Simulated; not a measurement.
# C₂H₆BN: a spread of methods and bases, part 2 of 2

Gaussian basis; the settings change from run to run.

### Step 7. PBE/pcseg-2

Options: finite nuclei, D4 dispersion, the search for lower states set to light.

File in.yaml:

```yaml
crystal:
  periodic: [false, false, false]
  atoms:
    - {symbol: C, position_ang: [-0.449893, 1.246109, 0.410721]}
    - {symbol: N, position_ang: [-0.126916, 0.003990, -0.199673]}
    - {symbol: B, position_ang: [-0.151025, -0.981570, -1.107097]}
    - {symbol: C, position_ang: [0.755221, -1.108469, 0.159762]}
    - {symbol: H, position_ang: [-0.886180, 1.090194, 1.403068]}
    - {symbol: H, position_ang: [0.445646, 1.864815, 0.531475]}
    - {symbol: H, position_ang: [-1.168942, 1.787283, -0.207028]}
    - {symbol: H, position_ang: [-0.618794, -1.339329, -2.134242]}
    - {symbol: H, position_ang: [0.456128, -1.705397, 1.023512]}
    - {symbol: H, position_ang: [1.827855, -0.908825, 0.122502]}
basis:
  gaussian: {orbitals: pcseg-2, nuclear_model: gaussian}
hamiltonian: {xc: {name: PBE}, dispersion: d4}
scf: {lower_state_search: light}
output: {forces: true}
```

Run with:

```
$ dft run in.yaml --threads 2 --pin off --events-out ev --progress --plain --max-ram 4352MiB
```

The program printed, cut to the lines that bear on the results:

```text
Functional definition: PBE
  name "PBE"
  cite "Perdew, Burke & Ernzerhof, Phys. Rev. Lett. 77, 3865 (1996) doi:10.1103/PhysRevLett.77.3865"
  parent pbe
[...]
962 factors; their error is unknown
[...]
mean field -4332.90417512 eV, -159.2312914876 hartree, gradient 8.0e-6 eV, S^2 0.000000; 0 other end points of the search recorded, 0 dependent functions left out
[...]
reference -4332.90422754 eV, -159.2312934141 hartree; 15, 15 occupied and 189, 189 virtual orbitals, 962 factors
Total energy: -4333.05326383 eV, -159.2367703968 hartree
Atom 0 at    -0.449893     1.246109     0.410721 Å, force    -0.035208     0.081737     0.017247 eV/Å
Atom 1 at    -0.126916     0.003990    -0.199673 Å, force    -0.141560     0.294988     0.046886 eV/Å
Atom 2 at    -0.151025    -0.981570    -1.107097 Å, force    -0.080744    -0.271255    -0.363909 eV/Å
Atom 3 at     0.755221    -1.108469     0.159762 Å, force     0.183510    -0.206523     0.097578 eV/Å
Atom 4 at    -0.886180     1.090194     1.403068 Å, force    -0.084045    -0.019067     0.210591 eV/Å
Atom 5 at     0.445646     1.864815     0.531475 Å, force     0.179636     0.134530     0.037811 eV/Å
Atom 6 at    -1.168942     1.787283    -0.207028 Å, force    -0.146892     0.121607    -0.116105 eV/Å
Atom 7 at    -0.618794    -1.339329    -2.134242 Å, force    -0.053061    -0.033978    -0.110882 eV/Å
Atom 8 at     0.456128    -1.705397     1.023512 Å, force    -0.052283    -0.133293     0.183335 eV/Å
Atom 9 at     1.827855    -0.908825     0.122502 Å, force     0.230648     0.031255    -0.002553 eV/Å
Dipole moment:    -0.064124     0.277500     0.148656 e Å
```

It took 2.6 s on 2 threads of Arm Neoverse V2, shared host.

Largest force 0.461 eV/Å, dipole 1.54 D.

### Step 8. BHLYP/6-31++G**

This run has atoms shaken by 0.03 Å, D3(BJ) with three-body dispersion, the search for lower states set to full.

File in.yaml:

```yaml
crystal:
  periodic: [false, false, false]
  atoms:
    - {symbol: C, position_ang: [-0.422560, 1.246100, 0.396424]}
    - {symbol: N, position_ang: [-0.152115, -0.018969, -0.216391]}
    - {symbol: B, position_ang: [-0.168868, -1.040520, -1.103463]}
    - {symbol: C, position_ang: [0.691888, -1.159703, 0.151667]}
    - {symbol: H, position_ang: [-0.876555, 1.090401, 1.392591]}
    - {symbol: H, position_ang: [0.461059, 1.807638, 0.548597]}
    - {symbol: H, position_ang: [-1.157039, 1.808023, -0.191990]}
    - {symbol: H, position_ang: [-0.602229, -1.333982, -2.165003]}
    - {symbol: H, position_ang: [0.458104, -1.688740, 1.032511]}
    - {symbol: H, position_ang: [1.837465, -0.845330, 0.081056]}
basis:
  gaussian: {orbitals: "6-31++G**"}
hamiltonian: {xc: {name: BHLYP}, dispersion: d3bjatm}
scf: {lower_state_search: full}
```

The command is unchanged.

The program printed:

```text
Functional definition: BHLYP
  name "BHLYP"
  cite "Becke, J. Chem. Phys. 98, 1372 (1993) doi:10.1063/1.464304"
  cite "Becke, Phys. Rev. A 38, 3098 (1988) doi:10.1103/PhysRevA.38.3098"
  cite "Lee, Yang & Parr, Phys. Rev. B 37, 785 (1988) doi:10.1103/PhysRevB.37.785"
  parameter a = 0.5
  exchange = (1 - a)*b88_x + a*exact_x
  correlation = lyp_c
1222 factors; their error is unknown
mean field evaluation 1: about -4327.3240 eV, gradient 5.5e1 eV
mean field evaluation 2: about -4325.2879 eV, gradient 6.4e1 eV
mean field evaluation 4: about -4334.5821 eV, gradient 2.7e0 eV
mean field evaluation 8: about -4334.5986 eV, gradient 2.6e-2 eV
mean field evaluation 16: about -4327.3240 eV, gradient 5.5e1 eV
mean field -4334.58848574 eV, -159.2931887614 hartree, gradient 4.7e-5 eV, S^2 0.000000; 0 other end points of the search recorded, 0 dependent functions left out
reference -4334.58872068 eV, -159.2931973953 hartree; 15, 15 occupied and 97, 97 virtual orbitals, 1222 factors
Total energy: -4334.78988080 eV, -159.3005898934 hartree
```

Run time: 2 s. Hardware: 2 threads of Arm Neoverse V2, shared host.

### Step 9. SPW92/cc-pVTZ-DK

This run has atoms shaken by 0.15 Å, high accuracy.

File in.yaml:

```yaml
crystal:
  periodic: [false, false, false]
  atoms:
    - {symbol: C, position_ang: [-0.622645, 1.117084, 0.233297]}
    - {symbol: N, position_ang: [-0.229102, -0.023793, -0.103543]}
    - {symbol: B, position_ang: [-0.235031, -0.848803, -1.112733]}
    - {symbol: C, position_ang: [0.677916, -1.102477, 0.157075]}
    - {symbol: H, position_ang: [-0.746155, 1.216145, 1.138732]}
    - {symbol: H, position_ang: [0.420609, 1.848223, 0.556647]}
    - {symbol: H, position_ang: [-1.207764, 1.772804, -0.059061]}
    - {symbol: H, position_ang: [-0.666885, -1.652343, -2.339205]}
    - {symbol: H, position_ang: [0.163968, -1.596816, 1.068710]}
    - {symbol: H, position_ang: [1.923461, -0.751182, 0.399294]}
basis:
  gaussian: {orbitals: cc-pVTZ-DK}
hamiltonian: {xc: {name: SPW92}}
accuracy: high
```

Same command.

The program printed:

```text
Functional definition: SPW92
  name "SPW92"
  cite "Dirac, Proc. Camb. Phil. Soc. 26, 376 (1930) doi:10.1017/S0305004100016108"
  cite "Slater, Phys. Rev. 81, 385 (1951) doi:10.1103/PhysRev.81.385"
  cite "Perdew & Wang, Phys. Rev. B 45, 13244 (1992) doi:10.1103/PhysRevB.45.13244"
  exchange = slater_x
  correlation = pw_c
3627 factors; integrals over basis functions are off by at most 2.7e-9 eV
mean field evaluation 1: about -4277.3267 eV, gradient 8.9e1 eV
mean field evaluation 2: about -4205.9540 eV, gradient 1.8e2 eV
mean field evaluation 4: about -4293.7479 eV, gradient 2.4e1 eV
mean field evaluation 8: about -4294.8988 eV, gradient 3.8e-1 eV
mean field evaluation 16: about -4294.8962 eV, gradient 1.7e-4 eV
mean field -4294.89618812 eV, -157.8345237282 hartree, gradient 4.0e-8 eV, S^2 0.000000; 0 other end points of the search recorded, 0 dependent functions left out
reference -4294.89619204 eV, -157.8345238722 hartree; 15, 15 occupied and 189, 189 virtual orbitals, 3627 factors
Total energy: -4294.89619204 eV, -157.8345238722 hartree
Relativity: scalar
```

Wall time 13 s (2 threads of Arm Neoverse V2, shared host); peak memory 1 GiB.

### Step 10. CAM-B3LYP/def2-SVPD

This run has D3(BJ) dispersion.

File in.yaml:

```yaml
crystal:
  periodic: [false, false, false]
  atoms:
    - {symbol: C, position_ang: [-0.449893, 1.246109, 0.410721]}
    - {symbol: N, position_ang: [-0.126916, 0.003990, -0.199673]}
    - {symbol: B, position_ang: [-0.151025, -0.981570, -1.107097]}
    - {symbol: C, position_ang: [0.755221, -1.108469, 0.159762]}
    - {symbol: H, position_ang: [-0.886180, 1.090194, 1.403068]}
    - {symbol: H, position_ang: [0.445646, 1.864815, 0.531475]}
    - {symbol: H, position_ang: [-1.168942, 1.787283, -0.207028]}
    - {symbol: H, position_ang: [-0.618794, -1.339329, -2.134242]}
    - {symbol: H, position_ang: [0.456128, -1.705397, 1.023512]}
    - {symbol: H, position_ang: [1.827855, -0.908825, 0.122502]}
basis:
  gaussian: {orbitals: def2-SVPD}
hamiltonian: {xc: {name: CAM-B3LYP}, dispersion: d3bj}
output: {forces: true}
```

The command is unchanged.

The program printed, cut to the lines that bear on the results:

```text
Functional definition: CAM-B3LYP
  name "CAM-B3LYP"
  cite "Yanai, Tew & Handy, Chem. Phys. Lett. 393, 51 (2004) doi:10.1016/j.cplett.2004.06.011"
  cite "Iikura, Tsuneda, Yanai & Hirao, J. Chem. Phys. 115, 3540 (2001) doi:10.1063/1.1383587"
  cite "Becke, Phys. Rev. A 38, 3098 (1988) doi:10.1103/PhysRevA.38.3098"
  cite "Lee, Yang & Parr, Phys. Rev. B 37, 785 (1988) doi:10.1103/PhysRevB.37.785"
  cite "Vosko, Wilk & Nusair, Can. J. Phys. 58, 1200 (1980) doi:10.1139/p80-159"
[...]
  # Exact exchange under (alpha + beta erf(omega r))/r, Becke's under what is left of 1/r.
[...]
1056 factors; their error is unknown
461 factors; integrals over basis functions are off by at most 9.5e-6 eV
[...]
mean field -4331.84072601 eV, -159.1922104538 hartree, gradient 4.9e-5 eV, S^2 0.000000; 0 other end points of the search recorded, 0 dependent functions left out
[...]
Atom 0 at    -0.449893     1.246109     0.410721 Å, force    -0.017719     0.024576    -0.006453 eV/Å
Atom 1 at    -0.126916     0.003990    -0.199673 Å, force     0.049166    -0.201877    -0.101749 eV/Å
Atom 2 at    -0.151025    -0.981570    -1.107097 Å, force    -0.040784     0.105772     0.030164 eV/Å
Atom 3 at     0.755221    -1.108469     0.159762 Å, force    -0.080505     0.025527    -0.099282 eV/Å
Atom 4 at    -0.886180     1.090194     1.403068 Å, force    -0.074523    -0.031497     0.176134 eV/Å
Atom 5 at     0.445646     1.864815     0.531475 Å, force     0.161107     0.105652     0.021768 eV/Å
Atom 6 at    -1.168942     1.787283    -0.207028 Å, force    -0.130540     0.100885    -0.109547 eV/Å
Atom 7 at    -0.618794    -1.339329    -2.134242 Å, force    -0.028761    -0.052058    -0.089897 eV/Å
Atom 8 at     0.456128    -1.705397     1.023512 Å, force    -0.054957    -0.117649     0.178935 eV/Å
Atom 9 at     1.827855    -0.908825     0.122502 Å, force     0.217515     0.040669    -0.000072 eV/Å
Dipole moment:    -0.062058     0.250156     0.127641 e Å
```

Wall time 3 s (2 threads of Arm Neoverse V2, shared host).

Largest force 0.231 eV/Å, dipole 1.38 D.

### Step 11. All runs side by side

```csv
level,charge,multiplicity,geometry,functions,energy (eV),time
RPBE/6-31++G**,1,2,shaken,112,-4325.333,10 s
wPBEh/def2-TZVPD,0,1,shaken,202,-4332.066,7 s
PBE0-DH/def2-mTZVPP,0,1,relaxed,111,-4333.009,1.1 s
CCSD(T)/def2-SVP,0,1,relaxed,86,-4321.203,3.3 s
wB97M-V/def2-TZVP,1,2,relaxed,160,-4327.099,30 s
PBE/pcseg-2,0,1,relaxed,204,-4333.053,2.6 s
BHLYP/6-31++G**,0,1,shaken,112,-4334.790,2 s
SPW92/cc-pVTZ-DK,0,1,shaken,204,-4294.896,13 s
CAM-B3LYP/def2-SVPD,0,1,relaxed,128,-4331.955,3 s
```

### Step 12. Results

What follows sums up all 2 parts.

| quantity | value |
| --- | --- |
| runs | 9 |
| quickest | PBE0-DH/def2-mTZVPP, 1.1 s |
| slowest | wB97M-V/def2-TZVP, 30 s |
| spread of total energies, same state and geometry | 11.8 eV |
| dipole, same state and geometry | 1.38 to 1.54 D |

In words: wB97M-V/def2-TZVP took 28 times as long as PBE0-DH/def2-mTZVPP. The jobs differ in tasks and options as well as level. At the PBE0-D4/def2-TZVP geometry and in the same state, runs without warnings or point charges leave forces up to 0.46 eV/Å (PBE/pcseg-2), against 8.8 eV/Å where the atoms were moved.
